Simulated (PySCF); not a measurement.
# F2H2O2Si: fields and orbitals, part 3 of 3

Aim: take F2H2O2Si and analyse its density (charges, bond critical points, surface potential), see where an electron leaves and enters and measure its response to a uniform field.

PySCF 2.14.0; Gaussian basis, gas phase. Earlier steps stand in the parts before.

## Step 6: Response to an electric field (PBE0/def2-tzvp)

input.py

```python
import numpy as np
from pyscf import gto, scf, dft
from pyscf.scf import atom_ks, atom_hf
from scipy.linalg import block_diag

def solve(mol, dm0=None, hcore=None):
    mf = (dft.UKS if mol.spin else dft.RKS)(mol, xc='pbe0')
    mf.grids.level = 3
    mf = mf.density_fit(auxbasis='def2-universal-jkfit')
    mf.conv_tol, mf.max_cycle = 1e-8, 80
    if hcore is not None:
        mf.get_hcore = lambda *args: hcore
    mf.kernel(dm0)
    if not mf.converged:
        mf = mf.newton().run(mf.mo_coeff, mf.mo_occ, max_cycle=30)
    assert mf.converged, 'SCF not converged'
    return mf

mol = gto.M(atom='''
O     -0.74146    -1.41189     0.21322
Si     0.01875    -0.01488     0.00506
O      1.59962    -0.21049    -0.04890
F     -0.53088     0.71440    -1.30271
F     -0.29529     1.02457     1.16164
H     -1.69191    -1.45866     0.27532
H      1.99958    -1.00469    -0.39109
''', basis='def2-tzvp', charge=0, spin=0, verbose=4)
field = np.array([0.004, 0.0, 0.0])  # atomic units
mol.set_common_orig(mol.atom_charges() @ mol.atom_coords() / mol.atom_charges().sum())
mf = solve(mol)
out = dict(dm0=mf.make_rdm1(), d0=mf.dip_moment(unit='AU'), e0=mf.e_tot)
for name, sign in (('p', 1), ('m', -1)):
    h = mf.get_hcore() + sign * np.einsum('x,xij->ij', field, mol.intor('int1e_r'))
    mi = solve(mol, mf.make_rdm1(), h)
    out.update({'dm' + name: mi.make_rdm1(), 'd' + name: mi.dip_moment(unit='AU'), 'e' + name: mi.e_tot})
# spherically averaged free atoms, for the promolecule
atm = atom_ks.get_atm_nrks(mol, xc='pbe0')
pro = block_diag(*[(atm[a[0]][2] * atm[a[0]][3]) @ atm[a[0]][2].T for a in mol._atom])
np.savez('result.npz', pro=pro, **out)
```

Command:

```bash
$ OMP_NUM_THREADS=1 python input.py
```

Output:

```text
[ENV] PYSCF_TMPDIR <dir>
[ENV] PYSCF_MAX_MEMORY 2200
[INPUT] verbose = 4
[INPUT] num. atoms = 7
[INPUT] num. electrons = 50
[INPUT] charge = 0
[INPUT] spin (= nelec alpha-beta = 2S) = 0
[INPUT] symmetry False subgroup None
[INPUT] Mole.unit = angstrom
[INPUT] Symbol           X                Y                Z      unit          X                Y                Z       unit  Magmom
[INPUT]  1 O     -0.741460000000  -1.411890000000   0.213220000000 AA   -1.401156332320  -2.668085418012   0.402927404280 Bohr   0.0
[INPUT]  2 Si     0.018750000000  -0.014880000000   0.005060000000 AA    0.035432364836  -0.028119124734   0.009562014190 Bohr   0.0
[INPUT]  3 O      1.599620000000  -0.210490000000  -0.048900000000 AA    3.022843703377  -0.397768451960  -0.092407607491 Bohr   0.0
[INPUT]  4 F     -0.530880000000   0.714400000000  -1.302710000000 AA   -1.003217805009   1.350020343389  -2.461765119732 Bohr   0.0
[INPUT]  5 F     -0.295290000000   1.024570000000   1.161640000000 AA   -0.558017227323   1.936156695446   2.195181455340 Bohr   0.0
[INPUT]  6 H     -1.691910000000  -1.458660000000   0.275320000000 AA   -3.197246527413  -2.756467908858   0.520279396615 Bohr   0.0
[INPUT]  7 H      1.999580000000  -1.004690000000  -0.391090000000 AA    3.778658564158  -1.898588940089  -0.739052990056 Bohr   0.0

nuclear repulsion = 270.543099720611
number of shells = 65
number of NR pGTOs = 263
number of NR cGTOs = 173
basis = def2-tzvp
ecp = {}

******** <class 'pyscf.df.df_jk.DFRKS'> ********
method = DFRKS
initial guess = minao
damping factor = 0
level_shift factor = 0
DIIS = <class 'pyscf.scf.diis.CDIIS'>
diis_start_cycle = 1
diis_space = 8
diis_damp = 0
SCF conv_tol = 1e-08
SCF conv_tol_grad = None
SCF max_cycles = 80
direct_scf = False
XC library pyscf.dft.libxc version 7.0.0
    S. Lehtola, C. Steigemann, M. J.T. Oliveira, and M. A.L. Marques.,  SoftwareX 7, 1–5 (2018)
XC functionals = pbe0
    C. Adamo and V. Barone.,  J. Chem. Phys. 110, 6158 (1999)
    M. Ernzerhof and G. E. Scuseria.,  J. Chem. Phys. 110, 5029 (1999)
radial grids:
    Treutler-Ahlrichs [JCP 102, 346 (1995); DOI:10.1063/1.469408] (M4) radial grids

becke partition: Becke, JCP 88, 2547 (1988); DOI:10.1063/1.454033
pruning grids: <function nwchem_prune at 0xf627c79af100>
grids dens level: 3
symmetrized grids: False
atomic radii adjust function: <function treutler_atomic_radii_adjust at 0xf627c79af060>
small_rho_cutoff = 0
Set gradient conv threshold to 0.0001
Initial guess from minao.
tot grids = 95488
******** <class 'pyscf.df.df.DF'> ********
auxbasis = def2-universal-jkfit
init E= -641.286913616124
  HOMO = -0.464213380901133  LUMO = -0.0433854551197967  gap/eV = 11.45131
cycle= 1 E= -640.580660359337  delta_E= 0.706  |g|= 1.13  |ddm|= 2.32
  HOMO = -0.243403380182412  LUMO = 0.029434701327916  gap/eV = 7.42430
cycle= 2 E= -640.399726634961  delta_E= 0.181  |g|= 1.56  |ddm|=  1.2
  HOMO = -0.379145085538269  LUMO = 0.00554374201616935  gap/eV = 10.46792
cycle= 3 E= -640.781217841617  delta_E= -0.381  |g|= 0.0485  |ddm|= 0.712
  HOMO = -0.372298345240246  LUMO = 0.00985861520995059  gap/eV = 10.39902
cycle= 4 E= -640.781467748315  delta_E= -0.00025  |g|= 0.0363  |ddm|= 0.0387
  HOMO = -0.3741982080901  LUMO = 0.0096929128146391  gap/eV = 10.44621
cycle= 5 E= -640.781655831636  delta_E= -0.000188  |g|= 0.00689  |ddm|= 0.0162
  HOMO = -0.373746939063428  LUMO = 0.00975810156601469  gap/eV = 10.43570
cycle= 6 E= -640.781662909811  delta_E= -7.08e-06  |g|= 0.00113  |ddm|= 0.00397
  HOMO = -0.373923923681593  LUMO = 0.00969653432879791  gap/eV = 10.43884
cycle= 7 E= -640.781663126269  delta_E= -2.16e-07  |g|= 0.000216  |ddm|= 0.000898
  HOMO = -0.37392081080491  LUMO = 0.00970349819416465  gap/eV = 10.43895
cycle= 8 E= -640.781663132903  delta_E= -6.63e-09  |g|= 8.77e-05  |ddm|= 0.000177
  HOMO = -0.373914973468886  LUMO = 0.00970397558883681  gap/eV = 10.43880
Extra cycle  E= -640.781663131533  delta_E= 1.37e-09  |g|= 0.000131  |ddm|= 8.56e-05
converged SCF energy = -640.781663131533
Dipole moment(X, Y, Z, A.U.): -0.16433, -0.97017, -0.14969

******** <class 'pyscf.df.df_jk.DFRKS'> ********
method = DFRKS
initial guess = minao
damping factor = 0
level_shift factor = 0
DIIS = <class 'pyscf.scf.diis.CDIIS'>
diis_start_cycle = 1
diis_space = 8
diis_damp = 0
SCF conv_tol = 1e-08
SCF conv_tol_grad = None
SCF max_cycles = 80
direct_scf = False
XC library pyscf.dft.libxc version 7.0.0
    S. Lehtola, C. Steigemann, M. J.T. Oliveira, and M. A.L. Marques.,  SoftwareX 7, 1–5 (2018)
XC functionals = pbe0
    C. Adamo and V. Barone.,  J. Chem. Phys. 110, 6158 (1999)
    M. Ernzerhof and G. E. Scuseria.,  J. Chem. Phys. 110, 5029 (1999)
radial grids:
    Treutler-Ahlrichs [JCP 102, 346 (1995); DOI:10.1063/1.469408] (M4) radial grids

becke partition: Becke, JCP 88, 2547 (1988); DOI:10.1063/1.454033
pruning grids: <function nwchem_prune at 0xf627c79af100>
grids dens level: 3
symmetrized grids: False
atomic radii adjust function: <function treutler_atomic_radii_adjust at 0xf627c79af060>
small_rho_cutoff = 0
Overwritten attributes  get_hcore  of <class 'pyscf.df.df_jk.DFRKS'>
Set gradient conv threshold to 0.0001
tot grids = 95488
******** <class 'pyscf.df.df.DF'> ********
auxbasis = def2-universal-jkfit
init E= -640.781005792591
  HOMO = -0.36789818283957  LUMO = 0.00424295659876659  gap/eV = 10.12648
cycle= 1 E= -640.781208106398  delta_E= -0.000202  |g|= 0.0121  |ddm|= 0.0559
  HOMO = -0.372058197905337  LUMO = 0.0057814512631911  gap/eV = 10.28154
cycle= 2 E= -640.781202389519  delta_E= 5.72e-06  |g|= 0.0147  |ddm|= 0.0147
  HOMO = -0.3701578006921  LUMO = 0.00565616538841767  gap/eV = 10.22642
cycle= 3 E= -640.781237565329  delta_E= -3.52e-05  |g|= 0.00246  |ddm|= 0.00715
  HOMO = -0.3702827595335  LUMO = 0.00551303232957201  gap/eV = 10.22592
cycle= 4 E= -640.781238506359  delta_E= -9.41e-07  |g|= 0.000226  |ddm|= 0.00125
  HOMO = -0.370274313901798  LUMO = 0.00550439172480524  gap/eV = 10.22546
cycle= 5 E= -640.78123851253  delta_E= -6.17e-09  |g|= 0.000123  |ddm|= 0.000144
  HOMO = -0.370264781991655  LUMO = 0.00550741390151162  gap/eV = 10.22528
cycle= 6 E= -640.781238514689  delta_E= -2.16e-09  |g|= 2.4e-05  |ddm|= 5.89e-05
  HOMO = -0.37026854314864  LUMO = 0.0055066531201125  gap/eV = 10.22536
Extra cycle  E= -640.781238514628  delta_E= 6.05e-11  |g|= 3.12e-05  |ddm|= 2.35e-05
converged SCF energy = -640.781238514628
Dipole moment(X, Y, Z, A.U.): -0.04787, -0.96884, -0.15151

******** <class 'pyscf.df.df_jk.DFRKS'> ********
method = DFRKS
initial guess = minao
damping factor = 0
level_shift factor = 0
DIIS = <class 'pyscf.scf.diis.CDIIS'>
diis_start_cycle = 1
diis_space = 8
diis_damp = 0
SCF conv_tol = 1e-08
SCF conv_tol_grad = None
SCF max_cycles = 80
direct_scf = False
XC library pyscf.dft.libxc version 7.0.0
    S. Lehtola, C. Steigemann, M. J.T. Oliveira, and M. A.L. Marques.,  SoftwareX 7, 1–5 (2018)
XC functionals = pbe0
    C. Adamo and V. Barone.,  J. Chem. Phys. 110, 6158 (1999)
    M. Ernzerhof and G. E. Scuseria.,  J. Chem. Phys. 110, 5029 (1999)
radial grids:
    Treutler-Ahlrichs [JCP 102, 346 (1995); DOI:10.1063/1.469408] (M4) radial grids

...
  HOMO = -0.374146502488967  LUMO = 0.00687749565336113  gap/eV = 10.36819
cycle= 5 E= -640.782552832196  delta_E= -5.78e-09  |g|= 0.000102  |ddm|= 0.000132
  HOMO = -0.374157961003787  LUMO = 0.00687520310094508  gap/eV = 10.36844
cycle= 6 E= -640.782552833641  delta_E= -1.45e-09  |g|= 2.57e-05  |ddm|= 5.04e-05
  HOMO = -0.374153412622207  LUMO = 0.00687607867777326  gap/eV = 10.36834
Extra cycle  E= -640.782552833562  delta_E= 7.87e-11  |g|= 3.46e-05  |ddm|= 2.51e-05
converged SCF energy = -640.782552833562
Dipole moment(X, Y, Z, A.U.): -0.28043, -0.97124, -0.14776
Spherically averaged atomic KS for {'F', 'O', 'H', 'Si'}

******** <class 'pyscf.scf.atom_ks.AtomSphAverageRKS'> ********
method = AtomSphAverageRKS
initial guess = vsap
damping factor = 0
level_shift factor = 0
diis_start_cycle = 1
diis_space = 12
SCF conv_tol = 1e-09
SCF conv_tol_grad = None
SCF max_cycles = 50
direct_scf = True
direct_scf_tol = 1e-13
XC library pyscf.dft.libxc version 7.0.0
    S. Lehtola, C. Steigemann, M. J.T. Oliveira, and M. A.L. Marques.,  SoftwareX 7, 1–5 (2018)
XC functionals = pbe0
    C. Adamo and V. Barone.,  J. Chem. Phys. 110, 6158 (1999)
    M. Ernzerhof and G. E. Scuseria.,  J. Chem. Phys. 110, 5029 (1999)
radial grids:
    Treutler-Ahlrichs [JCP 102, 346 (1995); DOI:10.1063/1.469408] (M4) radial grids

becke partition: Becke, JCP 88, 2547 (1988); DOI:10.1063/1.454033
pruning grids: <function nwchem_prune at 0xf627c79af100>
grids dens level: 3
symmetrized grids: False
atomic radii adjust function: <function treutler_atomic_radii_adjust at 0xf627c79af060>
User specified grid scheme (100, 434)
small_rho_cutoff = 0
Set gradient conv threshold to 3.16228e-05
tot grids = 24752
init E= 195.709115673277
cycle= 1 E= 195.705443970857  delta_E= -0.00367  |g|=    0  |ddm|= 0.105
cycle= 2 E= 195.705387571427  delta_E= -5.64e-05  |g|=    0  |ddm|= 0.0355
cycle= 3 E= 195.705142424143  delta_E= -0.000245  |g|=    0  |ddm|= 0.0185
cycle= 4 E= 195.705142258373  delta_E= -1.66e-07  |g|=    0  |ddm|= 0.002
cycle= 5 E= 195.705141517271  delta_E= -7.41e-07  |g|=    0  |ddm|= 0.00101
cycle= 6 E= 195.705141516863  delta_E= -4.08e-10  |g|=    0  |ddm|= 9.91e-05
Extra cycle  E= 195.705141516535  delta_E= -3.28e-10  |g|=    0  |ddm|= 9.12e-05
Atomic HF for atom  O  converged. SCF energy = 195.705141516535

******** <class 'pyscf.scf.atom_ks.AtomSphAverageRKS'> ********
method = AtomSphAverageRKS
initial guess = vsap
damping factor = 0
level_shift factor = 0
diis_start_cycle = 1
diis_space = 12
SCF conv_tol = 1e-09
SCF conv_tol_grad = None
SCF max_cycles = 50
direct_scf = True
direct_scf_tol = 1e-13
XC library pyscf.dft.libxc version 7.0.0
    S. Lehtola, C. Steigemann, M. J.T. Oliveira, and M. A.L. Marques.,  SoftwareX 7, 1–5 (2018)
XC functionals = pbe0
    C. Adamo and V. Barone.,  J. Chem. Phys. 110, 6158 (1999)
    M. Ernzerhof and G. E. Scuseria.,  J. Chem. Phys. 110, 5029 (1999)
radial grids:
    Treutler-Ahlrichs [JCP 102, 346 (1995); DOI:10.1063/1.469408] (M4) radial grids

becke partition: Becke, JCP 88, 2547 (1988); DOI:10.1063/1.454033
pruning grids: <function nwchem_prune at 0xf627c79af100>
grids dens level: 3
symmetrized grids: False
atomic radii adjust function: <function treutler_atomic_radii_adjust at 0xf627c79af060>
User specified grid scheme (100, 434)
small_rho_cutoff = 0
Set gradient conv threshold to 3.16228e-05
tot grids = 24008
init E= -18.6204829264848
cycle= 1 E= -18.6265685487458  delta_E= -0.00609  |g|=    0  |ddm|= 0.194
cycle= 2 E= -18.6269968451188  delta_E= -0.000428  |g|=    0  |ddm|= 0.0854
cycle= 3 E= -18.6271159454507  delta_E= -0.000119  |g|=    0  |ddm|= 0.0394
cycle= 4 E= -18.6271422277901  delta_E= -2.63e-05  |g|=    0  |ddm|= 0.0207
cycle= 5 E= -18.6271500213547  delta_E= -7.79e-06  |g|=    0  |ddm|= 0.0104
cycle= 6 E= -18.6271515227064  delta_E= -1.5e-06  |g|=    0  |ddm|= 0.00502
cycle= 7 E= -18.6271519684354  delta_E= -4.46e-07  |g|=    0  |ddm|= 0.00252
cycle= 8 E= -18.6271520540676  delta_E= -8.56e-08  |g|=    0  |ddm|= 0.0012
cycle= 9 E= -18.6271520794913  delta_E= -2.54e-08  |g|=    0  |ddm|= 0.000603
cycle= 10 E= -18.6271520843748  delta_E= -4.88e-09  |g|=    0  |ddm|= 0.000288
cycle= 11 E= -18.6271520858244  delta_E= -1.45e-09  |g|=    0  |ddm|= 0.000144
cycle= 12 E= -18.6271520861652  delta_E= -3.41e-10  |g|=    0  |ddm|= 6.03e-05
Extra cycle  E= -18.6271520861957  delta_E= -3.05e-11  |g|=    0  |ddm|= 2.29e-05
Atomic HF for atom  Si  converged. SCF energy = -18.6271520861957

******** <class 'pyscf.scf.atom_ks.AtomSphAverageRKS'> ********
method = AtomSphAverageRKS
initial guess = vsap
damping factor = 0
level_shift factor = 0
diis_start_cycle = 1
diis_space = 12
SCF conv_tol = 1e-09
SCF conv_tol_grad = None
SCF max_cycles = 50
direct_scf = True
direct_scf_tol = 1e-13
XC library pyscf.dft.libxc version 7.0.0
    S. Lehtola, C. Steigemann, M. J.T. Oliveira, and M. A.L. Marques.,  SoftwareX 7, 1–5 (2018)
XC functionals = pbe0
    C. Adamo and V. Barone.,  J. Chem. Phys. 110, 6158 (1999)
    M. Ernzerhof and G. E. Scuseria.,  J. Chem. Phys. 110, 5029 (1999)
radial grids:
    Treutler-Ahlrichs [JCP 102, 346 (1995); DOI:10.1063/1.469408] (M4) radial grids

becke partition: Becke, JCP 88, 2547 (1988); DOI:10.1063/1.454033
pruning grids: <function nwchem_prune at 0xf627c79af100>
grids dens level: 3
symmetrized grids: False
atomic radii adjust function: <function treutler_atomic_radii_adjust at 0xf627c79af060>
User specified grid scheme (100, 434)
small_rho_cutoff = 0
Set gradient conv threshold to 3.16228e-05
tot grids = 25232
init E= 170.976692404334
cycle= 1 E= 170.97257152396  delta_E= -0.00412  |g|=    0  |ddm|= 0.133
cycle= 2 E= 170.972569258556  delta_E= -2.27e-06  |g|=    0  |ddm|= 0.0638
cycle= 3 E= 170.971596047653  delta_E= -0.000973  |g|=    0  |ddm|= 0.0323
cycle= 4 E= 170.971596043854  delta_E= -3.8e-09  |g|=    0  |ddm|= 0.000212
cycle= 5 E= 170.971596036364  delta_E= -7.49e-09  |g|=    0  |ddm|= 8.97e-05
cycle= 6 E= 170.971596036503  delta_E= 1.39e-10  |g|=    0  |ddm|= 1.41e-05
Extra cycle  E= 170.971596036501  delta_E= -1.65e-12  |g|=    0  |ddm|= 2.46e-05
Atomic HF for atom  F  converged. SCF energy = 170.971596036501

******** <class 'pyscf.scf.atom_ks.AtomSphAverageRKS'> ********
method = AtomSphAverageRKS
initial guess = vsap
damping factor = 0
level_shift factor = 0
diis_start_cycle = 1
diis_space = 12
SCF conv_tol = 1e-09
SCF conv_tol_grad = None
SCF max_cycles = 50
direct_scf = True
direct_scf_tol = 1e-13
XC library pyscf.dft.libxc version 7.0.0
    S. Lehtola, C. Steigemann, M. J.T. Oliveira, and M. A.L. Marques.,  SoftwareX 7, 1–5 (2018)
XC functionals = pbe0
    C. Adamo and V. Barone.,  J. Chem. Phys. 110, 6158 (1999)
    M. Ernzerhof and G. E. Scuseria.,  J. Chem. Phys. 110, 5029 (1999)
radial grids:
    Treutler-Ahlrichs [JCP 102, 346 (1995); DOI:10.1063/1.469408] (M4) radial grids

becke partition: Becke, JCP 88, 2547 (1988); DOI:10.1063/1.454033
pruning grids: <function nwchem_prune at 0xf627c79af100>
grids dens level: 3
symmetrized grids: False
atomic radii adjust function: <function treutler_atomic_radii_adjust at 0xf627c79af060>
User specified grid scheme (100, 434)
small_rho_cutoff = 0
Set gradient conv threshold to 3.16228e-05
tot grids = 26240
init E= 270.118376718865
cycle= 1 E= 270.107701549617  delta_E= -0.0107  |g|=    0  |ddm|= 0.281
cycle= 2 E= 270.107643552608  delta_E= -5.8e-05  |g|=    0  |ddm|= 0.0157
cycle= 3 E= 270.10764311086  delta_E= -4.42e-07  |g|=    0  |ddm|= 0.00174
cycle= 4 E= 270.107643107589  delta_E= -3.27e-09  |g|=    0  |ddm|= 0.000124
cycle= 5 E= 270.107643107569  delta_E= -1.94e-11  |g|=    0  |ddm|= 6.32e-06
Extra cycle  E= 270.107643107564  delta_E= -5.06e-12  |g|=    0  |ddm|= 5.82e-06
Atomic HF for atom  H  converged. SCF energy = 270.107643107564
```

Wall time 40 s (1 thread of Arm Neoverse V2, shared host); peak memory 0.74 GiB.

## Step 7: Post-processing

Change of the density in a field of 0.21 V/Å.

The induced dipole is 0.30 D (along the field); α along this axis, from the fields in both directions, is 29 bohr³ (4.3 Å³).

Electrons gather most on H6 (Hirshfeld charge changes by −0.006 e) and leave O3 most (+0.006 e); 0.033 electrons are displaced in all.

## Step 8: Summary of results

What follows sums up all 3 parts.

| quantity | value |
| --- | --- |
| dipole moment (PBE0/def2-tzvp) | 2.53 D |
| HOMO, LUMO (PBE0/def2-tzvp) | -10.18, 0.26 eV |
| vertical ionisation energy (PBE0/def2-tzvp) | 12.67 eV |
| polarisability along the field (PBE0/def2-tzvp) | 29.1 bohr³ |

What this shows: At PBE0/def2-tzvp: The highest Hirshfeld charge is on Si2 (+0.60 e), the lowest on O1 (−0.30 e). The ionisation energy from two SCF runs, 12.67 eV, lies 2.5 eV above −ε(HOMO) = 10.18 eV of the same level, PBE0/def2-tzvp, since self-interaction lifts this functional's HOMO. The geometry was not optimised at these levels.
